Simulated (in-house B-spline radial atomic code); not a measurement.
# Re⁵⁶⁺: ionisation energy by several methods

Aim: the ionisation energy of Re⁵⁶⁺ by several methods, each as the difference of two self-consistent energies (Re⁵⁶⁺ and the next ion, [Ne] 3s2 3p6).

Method: scalar-relativistic (X2C), several functionals, spin-polarised, exact exchange averaged over the configuration; spherical all-electron atom at the radial basis limit. Code: in-house B-spline radial atomic code version 1.

**1. What is computed**

| Property | Result |
| --- | --- |
| element | rhenium (Z = 75) |
| charge | +56 |
| electrons | 19 |
| configuration | [Ar] 3d1 |
| nucleus | Fermi, rms radius 5.370 fm |

The outer shells:

[Ar] 3d1
```
[Ar] core
3d [↑ ][  ][  ][  ][  ]
```

Where spins are not typed, each open shell is filled with up spins first.

**2. BHandHLYP, a global hybrid**

The run's settings:

```ini
Z = 75
electrons = 19.0
configuration = [Ar] 3d1
hamiltonian = x2c
method = bhandhlyp
spin_polarised = True
nucleus = fermi
rms_radius = 5.3698
mass_number = 187
atomic_mass = 186.955752217
speed_of_light = 137.035999084
exact_exchange = averaged over the configuration
```

Run with:

```
$ python run_scf.py task.json out
```

The settings of every run stand in task.json; they run in order.

Results of the run (chosen fields of its result record, rounded):

```text
{
  "status": "converged",
  "scf [iteration, energy, orbital gradient]": [
    [1, -13483.3832561, 12.2],
    [2, -13536.6821139, 0.531],
    [3, -13536.8921586, 0.247],
    [4, -13536.9375075, 0.115],
    [5, -13536.94992, 0.00821],
    [6, -13536.9499833, 7.42e-06],
    [7, -13536.9499833, 2.02e-07]
  ],
  "energy [hartree]": {"total": -13536.9499833, "kinetic": 15673.0294211, "nuclear": -30654.9779892, "coulomb": 1635.32442965, "exact_exchange": -93.4512234147, "xc": -96.8746214053},
  "orbitals [hartree, bohr; first row names the columns]": [
    ["name", "occ", "eps", "<r>", "<r^2>", "<1/r>", "r_max"],
    ["1s up", 1.0, -2784.5864, 0.017222, 0.00041633, 97.61, 0.010286],
    ["1s down", 1.0, -2784.5814, 0.017222, 0.00041632, 97.611, 0.010286],
    ["2s up", 1.0, -603.95822, 0.074752, 0.0066632, 23.031, 0.064096],
    ["2s down", 1.0, -603.66596, 0.074725, 0.0066582, 23.041, 0.064082],
    ["2p up", 3.0, -547.48871, 0.067079, 0.0054993, 19.161, 0.052185],
    ["2p down", 3.0, -547.21558, 0.067042, 0.0054928, 19.169, 0.052167],
    ["3s up", 1.0, -233.26561, 0.18473, 0.03904, 8.8894, 0.17501],
    ["3s down", 1.0, -232.93775, 0.18484, 0.039084, 8.8784, 0.17506],
    ["3p up", 3.0, -216.20329, 0.18221, 0.038459, 7.8185, 0.17137],
    ["3p down", 3.0, -215.82487, 0.18236, 0.038516, 7.8077, 0.17144],
    ["3d up", 1.0, -200.22494, 0.162, 0.0303, 7.2961, 0.13671]
  ],
  "sum_r [bohr^k]": {"-1": 428.2256, "1": 2.211589, "2": 0.3864797},
  "ionisation_energy [hartree]": 201.474631
}
```

Run time: 0.38 s. Hardware: 1 thread, shared host.

The run also solves the next ion with the same method; the record keeps the difference, ionisation_energy.

**3. LC-ωPBE, a range-separated hybrid**

Settings: those of step 2 with these lines changed.

```diff
@@ -4,3 +4,3 @@
 hamiltonian = x2c
-method = bhandhlyp
+method = lc_wpbe
 spin_polarised = True
```

Main fields:

```text
{
  "status": "converged",
  "iterations": 7,
  "energy [hartree]": {"total": -13536.9453493, "kinetic": 15675.7084298, "nuclear": -30657.6176886, "coulomb": 1636.45173558, "exact_exchange": -4.05798270198, "xc": -187.429843372},
  "orbitals [hartree, bohr; first row names the columns]": [
    ["name", "occ", "eps", "<r>"],
    ["1s up", 1.0, -2772.7815, 0.017224],
    ["1s down", 1.0, -2772.7805, 0.017224],
    ["2s up", 1.0, -599.72266, 0.07481],
    ["2s down", 1.0, -599.50077, 0.074791],
    ["2p up", 3.0, -544.01857, 0.067127],
    ["2p down", 3.0, -543.84403, 0.067104],
    ["3s up", 1.0, -231.68633, 0.18476],
    ["3s down", 1.0, -231.43378, 0.18486],
    ["3p up", 3.0, -215.14145, 0.18214],
    ["3p down", 3.0, -214.88375, 0.18226],
    ["3d up", 1.0, -199.08546, 0.16202]
  ],
  "sum_r [bohr^k]": {"-1": 428.2764, "1": 2.211568, "2": 0.3864592},
  "ionisation_energy [hartree]": 201.421984
}
```

It took 0.38 s on 1 thread, shared host.

**4. r2SCAN0, a global hybrid**

Settings: those of step 3 with these lines changed.

```diff
@@ -4,3 +4,3 @@
 hamiltonian = x2c
-method = lc_wpbe
+method = r2scan0
 spin_polarised = True
```

Main fields:

```text
{
  "status": "converged",
  "iterations": 6,
  "energy [hartree]": {"total": -13536.5265101, "kinetic": 15672.3698398, "nuclear": -30654.2201009, "coulomb": 1635.92598278, "exact_exchange": -46.7264705985, "xc": -143.875761229},
  "orbitals [hartree, bohr; first row names the columns]": [
    ["name", "occ", "eps", "<r>"],
    ["1s up", 1.0, -2780.9043, 0.017226],
    ["1s down", 1.0, -2780.9016, 0.017226],
    ["2s up", 1.0, -602.63841, 0.074753],
    ["2s down", 1.0, -602.31896, 0.074723],
    ["2p up", 3.0, -546.36704, 0.06709],
    ["2p down", 3.0, -546.09535, 0.067052],
    ["3s up", 1.0, -232.75599, 0.18472],
    ["3s down", 1.0, -232.41756, 0.18486],
    ["3p up", 3.0, -215.78393, 0.18219],
    ["3p down", 3.0, -215.41049, 0.18237],
    ["3d up", 1.0, -199.5039, 0.16212]
  ],
  "sum_r [bohr^k]": {"-1": 428.2116, "1": 2.211741, "2": 0.3864974},
  "ionisation_energy [hartree]": 201.368198
}
```

Run time: 0.44 s. Hardware: 1 thread, shared host.

Meta-GGA runs start from a PBE run whose iterations are not counted.

**5. Results**

| method | rung | total energy (hartree) | ΔSCF (eV) | −ε highest (eV) | ΔSCF less tabulated (eV) |
| --- | --- | --- | --- | --- | --- |
| BHandHLYP | global hybrid | -13536.9500 | 5482.40 | 5448.40 (3d up) | -45.60 |
| r2SCAN0 | global hybrid | -13536.5265 | 5479.51 | 5428.78 (3d up) | -48.49 |
| LC-ωPBE | range-separated hybrid | -13536.9453 | 5480.97 | 5417.39 (3d up) | -47.03 |

The tabulated ionisation energy is 5528 ± 5 eV (tabulated theoretical; NIST Atomic Spectra Database). BHandHLYP comes nearest (-45.60 eV) and r2SCAN0 is farthest (-48.49 eV, 0.88 %). All methods miss on the same side by much the same amount, which points to something that they share. Relativistic terms that these runs lack can be as large as the gaps between close methods, so the nearest may be so by luck. Spin-orbit coupling is left out. Open shells are averaged (over orientations, and over spins where the run is restricted), while tables refer to the lowest levels.

Cost against accuracy (CPU time on one thread of a shared host; * marks runs that also wrote radial tables):

| method | CPU time | miss (eV) |
| --- | --- | --- |
| BHandHLYP | 0.38 s | -45.60 |
| LC-ωPBE | 0.38 s | -47.03 |
| r2SCAN0 | 0.44 s | -48.49 |
